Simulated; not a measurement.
# SnGe2Se3: what a guessed cell relaxes into

The task: take a trial cell of SnGe2Se3 to zero force and stress.

Computed with an electronic-structure code (DFT PBE, scalar-relativistic, plane waves, PAW, unless a step's input says otherwise).

## (1) The structure to begin with

Symmetry: I4/mmm, No. 139, tetragonal system. Conventional cell: a = 4.148 Å, b = 4.148 Å, c = 17.599 Å, α = 90.00°, β = 90.00°, γ = 90.00°. Sn (site symmetry 4/mmm) has 6 Se at 2.93 Å as nearest neighbours. Ge (site symmetry 4mm) is surrounded by 6 Se at 2.93 Å. Se (site symmetry 4/mmm) is surrounded by 4 Sn at 2.93 Å and 2 Ge at 2.93 Å. Se (site symmetry 4mm) is surrounded by 5 Ge at 2.93 Å and 1 Sn at 2.93 Å.

Coordinates:

```cif
data_structure
_symmetry_space_group_name_H-M 'P 1'
_symmetry_Int_Tables_number 1
_cell_length_a 9.2754
_cell_length_b 9.2754
_cell_length_c 9.2754
_cell_angle_alpha 154.158
_cell_angle_beta 154.158
_cell_angle_gamma 36.870
_cell_volume 151.41
loop_
_atom_site_label
_atom_site_type_symbol
_atom_site_fract_x
_atom_site_fract_y
_atom_site_fract_z
_atom_site_occupancy
Sn1 Sn 0.00000 0.00000 0.00000 1
Ge1 Ge 0.66667 0.66667 0.00000 1
Ge2 Ge 0.33333 0.33333 0.00000 1
Se1 Se 0.50000 0.50000 0.00000 1
Se2 Se 0.83333 0.83333 0.00000 1
Se3 Se 0.16667 0.16667 0.00000 1
```

The start is an ordering of an alloy on its end members' structure types: elements ordered on the sites of the SnSe type, Ge/Sn on Sn (I4/mmm, No. 139).

## (2) A first look at the guess

Input file input.yaml:

```yaml
crystal:
  lattice:
    - [-2.07404793, 2.07404793, 8.79944012]
    - [2.07404793, -2.07404793, 8.79944012]
    - [2.07404793, 2.07404793, -8.79944012]
  atoms:
    - { symbol: Sn, position: [0.0, 0.0, 0.0] }
    - { symbol: Ge, position: [0.66666667, 0.66666667, 0.0] }
    - { symbol: Ge, position: [0.33333333, 0.33333333, 0.0] }
    - { symbol: Se, position: [0.5, 0.5, 0.0] }
    - { symbol: Se, position: [0.83333333, 0.83333333, 0.0] }
    - { symbol: Se, position: [0.16666667, 0.16666667, 0.0] }
basis:
  ecutwfc: 420
kpoints:
  mp_grid: { grid: [6, 6, 6] }
hamiltonian:
  xc: pbe
scf:
  occupations: { method: gaussian, width: 0.1 }
  lower_state_search: "off"
output:
  forces: true
  stress: true
  eigenvalues: true
```

Started as:

```sh
$ dft run input.yaml --threads 1 --pin off --max-ram 2560MiB --backend cpu --events-out ev --progress --plain --runs-dir out
```

Standard output, shortened:

```text
[...]
SCF converged after 7 iterations
Free energy (F): -31022.935088 eV
[...]
E sigma→0 (E₀):  -31022.934265 eV
Entropy (-TS):   -0.001646 eV (-0.274 meV/atom)
Fermi energy:    8.728808 eV
[...]
--- Forces (eV/Å), atoms counted from 1 ---
  atom   1  Sn     0.00000000     0.00000000     0.00000000
  atom   2  Ge     0.00000000     0.00000000     0.14507650
  atom   3  Ge    -0.00000000     0.00000000    -0.14507650
  atom   4  Se    -0.00000000     0.00000000     0.00000000
  atom   5  Se     0.00000000     0.00000000    -0.41322302
  atom   6  Se    -0.00000000     0.00000000     0.41322302
[...]
--- Stress (GPa, compression-positive) ---
       -1.492299      -0.000000       0.000000
       -0.000000      -1.492299       0.000000
        0.000000       0.000000      -1.530057
  P = ⅓ Tr σ = -1.5049 GPa (-15.049 kbar)
--- Band table (eV; the first three rows and the last of 30) ---
[...]
```

It took 6.7 s on 1 thread of Intel Xeon 6975P-C (Granite Rapids), shared host; peak memory 0.57 GiB.

From the probe: pressure -1.5 GPa, largest force 0.41 eV/Å, gap on this mesh 0.20 eV. A guess like this is first relaxed loosely on the coarse mesh.

## (3) A loose first relaxation

Edit input.yaml of step 2 so:

```diff
@@ -25 +25,6 @@
   eigenvalues: true
+relax:
+  adjacent_minimum: "off"
+  f_tol: 0.04
+  max_steps: 70
+  cell: { stress_tol: 0.4 }
```

Started as:

```sh
$ dft run input.yaml --threads 1 --pin off --max-ram 2560MiB --backend cpu --events-out ev --progress --plain --runs-dir out
```

Standard output:

```text
Warning: RAYON_NUM_THREADS=1 ignored (pool sized by the plan → 1); use --threads N
basis.fft_grid_basis auto: the FFT boxes are laid along the combinations [[1, 0, 1], [0, 1, 1], [0, 0, 1]] of the cell's own vectors, 4.148, 4.148 and 9.275 Å long. The dense box has 30×30×64 points. Along the cell's own vectors, as sized, it would have 64×64×64, 4.55 times as many. Of the 16 symmetry operations that the crystal satisfies within crystal.symmetry.tolerance (time reversal apart; of a slab, those that keep its plane) the dense box along the cell's own vectors carries 16, and the one as laid loses 12 of those. basis.fft_grid_basis: typed keeps the cell's own vectors: state it where this run's energies or levels are differenced outside the engine with another run's, or held beside a run that keeps those vectors.
Engine: dft, x86_64-unknown-linux-gnu
Pseudopotentials: kind: paw
Pseudopotential: Sn, paw, valence charge 14, recommended cutoff 420 eV (normal), Sn.paw
Pseudopotential: Ge, paw, valence charge 14, recommended cutoff 420 eV (normal), Ge.paw
Pseudopotential: Se, paw, valence charge 16, recommended cutoff 420 eV (normal), Se.paw
Functional definition: PBE
  parameter kappa = 0.804
  parameter beta = 0.06672455060314922
  exchange = pbe_x(kappa = kappa, mu = beta*pi^2/3)
  correlation = pbe_c(beta = beta)
Crystal: 6 atoms, lattice volume = 151.409 Å³
Basis set: ecut = 420 eV, 2969 PW (Γ), FFT grids on a1+a3, a2+a3, a3, exchange–correlation on 60×60×128 points (8 copies of the dense FFT grid, shifted against one another)
Bands: 54, of which v1, the nominal top of the filled ones, is band 45 counted from 1 (44 counted from 0)
Symmetry: 16 space group operations
Space group: I4/mmm (ITA 139), of the structure as read, at distance tolerance 5.3e-5 Å
k-points: 30 of 216
Non-local potential: Sn, projectors of the file, l = 0: 2, l = 1: 2, l = 2: 2, l = 3: 2
Non-local potential: Ge, projectors of the file, l = 0: 2, l = 1: 2, l = 2: 3, l = 3: 1
Non-local potential: Se, projectors of the file, l = 0: 2, l = 1: 2, l = 2: 3, l = 3: 1
PAW form: soft (Blöchl's): semilocal exchange-correlation on the pseudo side does not see the compensation charge
PAW one-centre angular grid: Sn, 590 points (default); XC on 64 Gauss nodes
PAW one-centre angular grid: Ge, 590 points (default); XC on 64 Gauss nodes
PAW one-centre angular grid: Se, 590 points (default); XC on 64 Gauss nodes
Initial density: superposition of atomic densities (neutral atoms: chi_scale 0, normalization atom), corrected by the library's trained network
Initial wavefunctions: pseudopotential atomic-orbital guess
Functional: x = pbe(κ = 0.804, μ = 0.2195149727645171), c = pbe(β = 0.06672455060314922)
SCF iter   1: F=—  HF=-31022.939954 eV  |F-HF|=—  |Δ(HF+E_count)|=         —  Δρ=1.67e-3  dr2=1.48e-2  ethr=1.77e-3  ⟨swp⟩=6.5  Hψ=5789  notcnv=0  defer=1
preconditioner: auto → Resta (q_TF=auto, 2.502 Å⁻¹)  ε∞=4.6  [insulator: Δε(μ)=0.207 eV  Ē_g=8.742 eV  σ=0.100 eV  W_gap=0.85  n_scr=42 (ndim 8)  ℏωp=16.5 eV  f_vac=0.017  D(μ)=0.28/eV (n_scr^D=0)  ε∞_Penn≈4.6]
SCF iter   2: F=—  HF=-31022.935536 eV  |F-HF|=—  |Δ(HF+E_count)|=   4.42e-3  Δρ=7.47e-4  dr2=2.13e-3  ethr=1.64e-5  ⟨swp⟩=2.6  Hψ=2944  notcnv=0  defer=1
SCF iter   3: F=—  HF=-31022.935119 eV  |F-HF|=—  |Δ(HF+E_count)|=   4.17e-4  Δρ=2.88e-4  dr2=2.94e-4  ethr=2.36e-6  ⟨swp⟩=2.0  Hψ=2880  notcnv=0  defer=1
SCF iter   4: F=—  HF=-31022.935079 eV  |F-HF|=—  |Δ(HF+E_count)|=   3.99e-5  Δρ=1.31e-4  dr2=3.57e-5  ethr=3.26e-7  ⟨swp⟩=2.0  Hψ=2053  notcnv=0  defer=1
SCF iter   5: F=—  HF=-31022.935087 eV  |F-HF|=—  |Δ(HF+E_count)|=   8.20e-6  Δρ=3.70e-5  dr2=2.99e-6  ethr=3.96e-8  ⟨swp⟩=2.0  Hψ=2135  notcnv=0  defer=1
SCF iter   6: F=—  HF=-31022.935088 eV  |F-HF|=—  |Δ(HF+E_count)|=   5.27e-7  Δρ=1.39e-5  dr2=3.25e-7  ethr=3.33e-9  ⟨swp⟩=2.0  Hψ=2867  notcnv=0  defer=1
SCF iter   7: F=-31022.935088 eV  HF=-31022.935088 eV  |F-HF|=6.61e-9  |Δ(HF+E_count)|=   4.00e-7  Δρ=3.87e-6  dr2=2.81e-8  ethr=1.11e-10  ⟨swp⟩=9.1  Hψ=7356  notcnv=0
SCF 1 converged in 7 iterations: F = -31022.935088 eV  dr2 = 2.81e-8
relax step   1: F+E_penalty+E_count = -31022.93508815 eV  Δ(F+E_penalty+E_count) = +0.000e0 eV  max|allowed force component| = 4.132e-1 eV/Å  Δτ_max = 0.0000 Å  P = -1.505 GPa  Ω = 151.409 Å³  (7 SCF iters, dr2 threshold 1.00e-7 eV, accepted)
Crystal: 6 atoms, lattice volume = 144.489 Å³
Basis set: ecut = 420 eV, 2841 PW (Γ), FFT grids on a1+a3, a2+a3, a3, exchange–correlation on 60×60×128 points (8 copies of the dense FFT grid, shifted against one another)
Initial density: handed on by an earlier stage of this run
Initial wavefunctions: those handed on with the density
iter 1 solved again at ethr=6.48e-5 eV; its pass at ethr=3.10e-3 eV (dr2=5.83e-2 eV) is discarded
SCF iter   1: F=—  HF=-31023.011576 eV  |F-HF|=—  |Δ(HF+E_count)|=         —  Δρ=5.86e-3  dr2=5.82e-2  ethr=6.48e-5  ⟨swp⟩=1.1  Hψ=7255  notcnv=0
preconditioner: auto → Resta (q_TF=auto, 2.521 Å⁻¹)  ε∞=4.6  [insulator: Δε(μ)=0.216 eV  Ē_g=8.968 eV  σ=0.100 eV  W_gap=0.87  n_scr=42 (ndim 8)  ℏωp=16.9 eV  f_vac=0.010  D(μ)=0.25/eV (n_scr^D=0)  ε∞_Penn≈4.6]
SCF iter   2: F=—  HF=-31022.997355 eV  |F-HF|=—  |Δ(HF+E_count)|=   1.42e-2  Δρ=2.68e-3  dr2=8.88e-3  ethr=6.47e-5  ⟨swp⟩=2.0  Hψ=2116  notcnv=0
SCF iter   3: F=—  HF=-31022.995358 eV  |F-HF|=—  |Δ(HF+E_count)|=   2.00e-3  Δρ=6.83e-4  dr2=7.54e-4  ethr=9.87e-6  ⟨swp⟩=2.0  Hψ=3068  notcnv=0
SCF iter   4: F=—  HF=-31022.995424 eV  |F-HF|=—  |Δ(HF+E_count)|=   6.60e-5  Δρ=2.64e-4  dr2=1.21e-4  ethr=8.38e-7  ⟨swp⟩=2.0  Hψ=2910  notcnv=0
SCF iter   5: F=—  HF=-31022.995414 eV  |F-HF|=—  |Δ(HF+E_count)|=   1.00e-5  Δρ=7.79e-5  dr2=1.13e-5  ethr=1.35e-7  ⟨swp⟩=2.0  Hψ=2970  notcnv=0
SCF iter   6: F=—  HF=-31022.995419 eV  |F-HF|=—  |Δ(HF+E_count)|=   5.53e-6  Δρ=2.72e-5  dr2=1.13e-6  ethr=1.26e-8  ⟨swp⟩=2.0  Hψ=2970  notcnv=0
SCF iter   7: F=-31022.995420 eV  HF=-31022.995420 eV  |F-HF|=1.05e-7  |Δ(HF+E_count)|=   1.13e-6  Δρ=1.14e-5  dr2=1.90e-7  ethr=6.67e-10  ⟨swp⟩=5.5  Hψ=6837  notcnv=0
SCF 2 converged in 7 iterations: F = -31022.995420 eV  dr2 = 1.90e-7
relax step   2: F+E_penalty+E_count = -31022.99542034 eV  Δ(F+E_penalty+E_count) = -6.033e-2 eV  max|allowed force component| = 1.694e-1 eV/Å  Δτ_max = 0.1318 Å  P = +0.972 GPa  Ω = 144.489 Å³  energy of the carried Pulay correction = +8.557e-4 eV  (7 SCF iters, dr2 threshold 6.00e-7 eV, accepted)
Crystal: 6 atoms, lattice volume = 146.903 Å³
Basis set: ecut = 420 eV, 2865 PW (Γ), FFT grids on a1+a3, a2+a3, a3, exchange–correlation on 60×60×128 points (8 copies of the dense FFT grid, shifted against one another)
iter 1 solved again at ethr=9.01e-6 eV; its pass at ethr=3.10e-3 eV (dr2=8.11e-3 eV) is discarded
SCF iter   1: F=—  HF=-31023.017894 eV  |F-HF|=—  |Δ(HF+E_count)|=         —  Δρ=1.99e-3  dr2=7.88e-3  ethr=9.01e-6  ⟨swp⟩=1.8  Hψ=7045  notcnv=0
preconditioner: auto → Resta (q_TF=auto, 2.514 Å⁻¹)  ε∞=4.5  [insulator: Δε(μ)=0.204 eV  Ē_g=8.909 eV  σ=0.100 eV  W_gap=0.85  n_scr=42 (ndim 8)  ℏωp=16.8 eV  f_vac=0.015  D(μ)=0.36/eV (n_scr^D=0)  ε∞_Penn≈4.5]
SCF iter   2: F=—  HF=-31023.015811 eV  |F-HF|=—  |Δ(HF+E_count)|=   2.08e-3  Δρ=8.43e-4  dr2=1.11e-3  ethr=8.76e-6  ⟨swp⟩=2.0  Hψ=1868  notcnv=0
SCF iter   3: F=—  HF=-31023.015524 eV  |F-HF|=—  |Δ(HF+E_count)|=   2.87e-4  Δρ=1.94e-4  dr2=6.19e-5  ethr=1.23e-6  ⟨swp⟩=2.0  Hψ=2970  notcnv=0
SCF iter   4: F=—  HF=-31023.015541 eV  |F-HF|=—  |Δ(HF+E_count)|=   1.70e-5  Δρ=7.83e-5  dr2=1.10e-5  ethr=6.88e-8  ⟨swp⟩=2.0  Hψ=2970  notcnv=0
SCF iter   5: F=—  HF=-31023.015541 eV  |F-HF|=—  |Δ(HF+E_count)|=   6.01e-7  Δρ=2.81e-5  dr2=1.37e-6  ethr=1.23e-8  ⟨swp⟩=2.0  Hψ=2970  notcnv=0
SCF iter   6: F=-31023.015542 eV  HF=-31023.015542 eV  |F-HF|=1.05e-7  |Δ(HF+E_count)|=   6.96e-7  Δρ=9.16e-6  dr2=1.39e-7  ethr=6.67e-10  ⟨swp⟩=5.3  Hψ=6719  notcnv=0
SCF 3 converged in 6 iterations: F = -31023.015542 eV  dr2 = 1.39e-7
relax step   3: F+E_penalty+E_count = -31023.01554195 eV  Δ(F+E_penalty+E_count) = -2.012e-2 eV  max|allowed force component| = 8.337e-2 eV/Å  Δτ_max = 0.0343 Å  P = +0.053 GPa  Ω = 146.903 Å³  energy of the carried Pulay correction = +5.527e-4 eV  (6 SCF iters, dr2 threshold 6.00e-7 eV, accepted)
Crystal: 6 atoms, lattice volume = 147.267 Å³
iter 1 solved again at ethr=1.02e-6 eV; its pass at ethr=3.10e-3 eV (dr2=9.22e-4 eV) is discarded
SCF iter   1: F=—  HF=-31023.018164 eV  |F-HF|=—  |Δ(HF+E_count)|=         —  Δρ=8.34e-4  dr2=9.40e-4  ethr=1.02e-6  ⟨swp⟩=2.0  Hψ=7008  notcnv=0
preconditioner: auto → LDOS  [insulator: Δε(μ)=0.175 eV  Ē_g=8.897 eV  σ=0.100 eV  W_gap=0.78  n_scr=42 (ndim 8)  ℏωp=16.8 eV  f_vac=0.016  D(μ)=0.44/eV (n_scr^D=2)  ε∞_Penn≈4.5  β→1.0]
SCF iter   2: F=—  HF=-31023.018317 eV  |F-HF|=—  |Δ(HF+E_count)|=   1.53e-4  Δρ=5.48e-4  dr2=1.34e-3  ethr=1.02e-6  ⟨swp⟩=2.1  Hψ=2528  notcnv=0
SCF iter   3: F=—  HF=-31023.017950 eV  |F-HF|=—  |Δ(HF+E_count)|=   3.67e-4  Δρ=1.17e-4  dr2=8.77e-5  ethr=1.02e-6  ⟨swp⟩=2.0  Hψ=2402  notcnv=0
SCF iter   4: F=—  HF=-31023.017940 eV  |F-HF|=—  |Δ(HF+E_count)|=   9.90e-6  Δρ=4.06e-5  dr2=5.55e-6  ethr=9.74e-8  ⟨swp⟩=2.0  Hψ=1883  notcnv=0
SCF iter   5: F=-31023.017940 eV  HF=-31023.017940 eV  |F-HF|=3.11e-8  |Δ(HF+E_count)|=   6.29e-7  Δρ=1.05e-5  dr2=1.37e-7  ethr=4.83e-10  ⟨swp⟩=4.4  Hψ=7103  notcnv=0
SCF 4 converged in 5 iterations: F = -31023.017940 eV  dr2 = 1.37e-7
relax step   4: F+E_penalty+E_count = -31023.01793983 eV  Δ(F+E_penalty+E_count) = -2.398e-3 eV  max|allowed force component| = 2.249e-2 eV/Å  Δτ_max = 0.0235 Å  P = -0.013 GPa  Ω = 147.267 Å³  energy of the carried Pulay correction = +5.075e-4 eV  (5 SCF iters, dr2 threshold 4.34e-7 eV, accepted)
Initial wavefunctions: pseudopotential atomic-orbital guess (no wavefunctions were taken with the density)
iter 1 solved again at ethr=5.33e-8 eV; its pass at ethr=3.10e-3 eV (dr2=4.79e-5 eV) is discarded
SCF iter   1: F=—  HF=-31023.017436 eV  |F-HF|=—  |Δ(HF+E_count)|=         —  Δρ=1.99e-5  dr2=2.17e-7  ethr=5.33e-8  ⟨swp⟩=3.0  Hψ=10515  notcnv=0
preconditioner: auto → LDOS  [insulator: Δε(μ)=0.174 eV  Ē_g=8.896 eV  σ=0.100 eV  W_gap=0.78  n_scr=42 (ndim 8)  ℏωp=16.8 eV  f_vac=0.015  D(μ)=0.44/eV (n_scr^D=2)  ε∞_Penn≈4.5  β→1.0]
SCF iter   2: F=—  HF=-31023.017437 eV  |F-HF|=—  |Δ(HF+E_count)|=   7.35e-7  Δρ=1.24e-5  dr2=2.89e-7  ethr=2.41e-10  ⟨swp⟩=2.0  Hψ=2972  notcnv=0
SCF iter   3: F=—  HF=-31023.017437 eV  |F-HF|=—  |Δ(HF+E_count)|=   2.02e-7  Δρ=4.05e-6  dr2=7.37e-8  ethr=2.41e-10  ⟨swp⟩=2.0  Hψ=2972  notcnv=0
SCF iter   4: F=—  HF=-31023.017437 eV  |F-HF|=—  |Δ(HF+E_count)|=   1.49e-8  Δρ=1.25e-6  dr2=7.96e-9  ethr=8.19e-11  ⟨swp⟩=2.0  Hψ=1887  notcnv=0
SCF iter   5: F=-31023.017437 eV  HF=-31023.017437 eV  |F-HF|=7.28e-12  |Δ(HF+E_count)|=   2.55e-9  Δρ=2.81e-7  dr2=9.67e-11  ethr=4.27e-12  ⟨swp⟩=4.4  Hψ=5785  notcnv=0
SCF 5 converged in 5 iterations: F = -31023.017437 eV  dr2 = 9.67e-11
relax step   5: F+E_penalty+E_count = -31023.01743669 eV  Δ(F+E_penalty+E_count) = +5.031e-4 eV  max|allowed force component| = 2.265e-2 eV/Å  Δτ_max = 0.0000 Å  P = -0.013 GPa  Ω = 147.267 Å³  stress off target by 1.00e-1 GPa  SCF on the basis re-selected at this cell (its energy is not comparable with the rows above)  (5 SCF iters)
basis re-selected at this cell: Δ(F+E_penalty+E_count) = +5.031e-4 eV, ΔP = +0.000 GPa vs the last step (what re-selecting the basis moved, of the pressure what is left beyond the Pulay correction that the steps carried, after the strain that the cell walked since its last selection, with what the two solves' SCF thresholds leave and, on support functions, any second-order correction that the steps lacked; it is no measure of the basis error at this ecutwfc). This SCF's stress stands 1.00e-1 GPa from its target on what of the cell is left free (relax.cell.stress_tol is 4.00e-1 GPa) and its largest allowed force component is 2.27e-2 eV/Å (relax.f_tol is 4.00e-2 eV/Å): within both
SCF converged after 5 iterations
Free energy (F): -31023.017437 eV
Harris-Foulkes:  -31023.017437 eV  (|F-HF|=7.28e-12)
Internal energy: -31023.015232 eV  (E = F + TS)
E sigma→0 (E₀):  -31023.016334 eV
Entropy (-TS):   -0.002204 eV (-0.367 meV/atom)
Fermi energy:    9.206914 eV
--- Per-component energies (eV) ---
  E_band       = -1520.268670
  E_kinetic    = 756.031221
  E_local      = -12644.321577  (includes V_loc(G=0)·N_el)
  E_nonlocal   = -993.465860
  E_hartree    = 6088.351185
  E_xc         = -845.683441
  E_vxc        = -517.964536  (∫ρ·V_xc dr)
  E_paw        = -13894.833290  (= ΣΔE_a)
  E_vpaw       = -297.248431  (= ΣTr[D̂ρ^β])
  E_aug_tail   = -0.001270  (compensation charges beyond the density's cutoff)
  E_ewald      = -9489.092200
  E_smearing   = -0.002204  (= −TS)
  E_closure    = 0.000000  (closes the sum)
  Σ components = -31023.017437   (vs F -31023.017437, Δ=0.00e0)
--- Forces (eV/Å), atoms counted from 1 ---
  atom   1  Sn     0.00000000     0.00000000     0.00000000
  atom   2  Ge     0.00000000     0.00000000     0.02265486
  atom   3  Ge     0.00000000    -0.00000000    -0.02265486
  atom   4  Se     0.00000000    -0.00000000    -0.00000000
  atom   5  Se     0.00000000     0.00000000    -0.01597478
  atom   6  Se     0.00000000     0.00000000     0.01597478
  max |Σ_I F_I| component: 6.94e-18 eV/Å
--- Stress (GPa, compression-positive) ---
        0.030629      -0.000000       0.000000
       -0.000000       0.030629       0.000000
       -0.000000       0.000000      -0.100099
  P = ⅓ Tr σ = -0.0129 GPa (-0.129 kbar)
--- Band table (eV; the first three rows and the last of 30) ---
  k-point 0: bands = ["-38.8793", "-38.8792", "-38.8763", "-38.8763", "-38.8761", "-38.8761", "-38.8738", "-38.8737", "-38.8728", "-38.8727", "-38.7437", "-38.7413", "-38.7289", "-38.7289", "-38.7264", "-16.1539", "-16.1527", "-16.1523", "-16.1508", "-16.1479", "-16.1434", "-16.1434", "-16.1433", "-16.1403", "-16.1403", "-12.6064", "-12.5714", "-12.5688", "-12.5688", "-12.5620", "-5.3166", "-4.3566", "-4.1582", "1.2686", "2.0495", "3.6603", "5.3553", "5.3736", "5.4305", "5.4305", "5.5931", "5.5931", "6.8420", "6.8420", "6.8613", "12.4437", "12.4496", "12.5506", "12.7615", "12.7615", "13.1271", "13.3736", "13.6404", "13.6404"]
  k-point 1: bands = ["-38.8793", "-38.8792", "-38.8763", "-38.8763", "-38.8762", "-38.8761", "-38.8738", "-38.8737", "-38.8727", "-38.8727", "-38.7437", "-38.7412", "-38.7289", "-38.7289", "-38.7263", "-16.1533", "-16.1524", "-16.1522", "-16.1515", "-16.1465", "-16.1437", "-16.1432", "-16.1426", "-16.1412", "-16.1404", "-12.6004", "-12.5703", "-12.5701", "-12.5694", "-12.5636", "-5.0117", "-4.1797", "-4.0258", "0.6942", "1.3283", "2.6623", "4.7987", "4.9474", "5.3311", "5.5664", "6.3313", "6.3454", "7.2413", "7.6572", "8.2103", "10.1799", "10.7034", "11.1615", "12.1695", "12.7672", "12.8724", "13.2724", "13.3494", "13.4647"]
  k-point 2: bands = ["-38.8792", "-38.8792", "-38.8764", "-38.8763", "-38.8762", "-38.8761", "-38.8738", "-38.8738", "-38.8726", "-38.8725", "-38.7438", "-38.7411", "-38.7289", "-38.7289", "-38.7263", "-16.1556", "-16.1554", "-16.1495", "-16.1492", "-16.1444", "-16.1439", "-16.1436", "-16.1423", "-16.1412", "-16.1405", "-12.5909", "-12.5881", "-12.5729", "-12.5726", "-12.5475", "-4.2865", "-3.8592", "-3.8430", "0.5716", "0.9417", "1.9970", "3.8755", "3.9863", "5.2831", "5.5289", "5.5459", "5.8915", "6.2484", "6.8162", "6.8942", "11.2854", "11.4772", "11.8480", "12.0412", "12.5009", "13.0018", "13.5332", "13.8683", "14.2949"]
  k-point 29: bands = ["-38.8793", "-38.8792", "-38.8763", "-38.8763", "-38.8761", "-38.8761", "-38.8738", "-38.8737", "-38.8728", "-38.8727", "-38.7437", "-38.7413", "-38.7289", "-38.7289", "-38.7264", "-16.1539", "-16.1527", "-16.1523", "-16.1508", "-16.1481", "-16.1434", "-16.1434", "-16.1432", "-16.1403", "-16.1403", "-12.6064", "-12.5714", "-12.5688", "-12.5688", "-12.5620", "-5.1149", "-4.8825", "-3.8140", "1.5894", "2.3203", "3.2005", "3.2897", "5.1732", "5.1732", "6.1751", "6.1751", "6.4850", "6.4850", "7.8955", "8.2948", "10.1531", "10.7108", "12.0583", "12.6916", "12.6916", "13.4337", "13.4337", "13.6329", "13.9192"]
--- Relaxed structure (4 steps of the walk, 4 accepted, 1 SCFs on fresh bases) ---
  F+E_penalty+E_count = -31023.01743669 eV   max|allowed force component| = 2.265e-2 eV/Å   (the final SCF, on the basis selected at the relaxed cell)
  cell:  # Å, volume = 147.2665 Å³
    - [-2.0538196423365083, 2.0538196423365083, 8.728093662542946]
    - [2.0538196423365083, -2.0538196423365083, 8.728093662542946]
    - [2.0538196423365083, 2.0538196423365083, -8.728093662542946]
  atoms:
    - { symbol: Sn, position: [1.3142680688164882e-19, 1.3142680688164882e-19, 7.677754167975883e-36] }
    - { symbol: Ge, position: [0.6707489961096749, 0.6707489961096749, -2.307017979789059e-36] }
    - { symbol: Ge, position: [0.3292510038903248, 0.3292510038903248, -6.941751032258287e-36] }
    - { symbol: Se, position: [0.4999999999999999, 0.4999999999999999, 9.068618006153791e-36] }
    - { symbol: Se, position: [0.8276678599401386, 0.8276678599401386, -8.392457541270643e-37] }
    - { symbol: Se, position: [0.17233214005986106, 0.17233214005986106, -6.1085957548808645e-37] }
```

Run time: 36 s. Hardware: 1 thread of Intel Xeon 6975P-C (Granite Rapids), shared host; peak memory 0.59 GiB.

Relaxation path:

| step | energy from step 1 (eV/cell) | largest force component (eV/Å) | pressure (GPa) | volume (Å³) |
| --- | --- | --- | --- | --- |
| 1 | 0.0000 | 0.4132 | -1.50 | 151.41 |
| 2 | -0.0603 | 0.1694 | 0.97 | 144.49 |
| 3 | -0.0805 | 0.0834 | 0.05 | 146.90 |
| 4 | -0.0829 | 0.0225 | -0.01 | 147.27 |
| 5 | -0.0823 | 0.0227 | -0.01 | 147.27 |

Step 1 is the start. Step 5 repeats the geometry before it on a plane-wave basis chosen anew for that cell, so its energy need not be comparable with the rows above.

Lengths and angles in the start's conventional setting:

|  | before | after | change |
| --- | --- | --- | --- |
| a (Å) | 4.148 | 4.108 | -1.0 % |
| b (Å) | 4.148 | 4.108 | -1.0 % |
| c (Å) | 17.599 | 17.456 | -0.8 % |
| volume (Å³/atom) | 25.23 | 24.54 | -2.7 % |
| shortest distance (Å) | 2.933 | 2.739 | -6.6 % |
| space group (0.01 Å) | I4/mmm | I4/mmm | same |

The run keeps the 16 symmetry operations of the start, so it could not have lowered the symmetry.

[end of part 1 of 2]
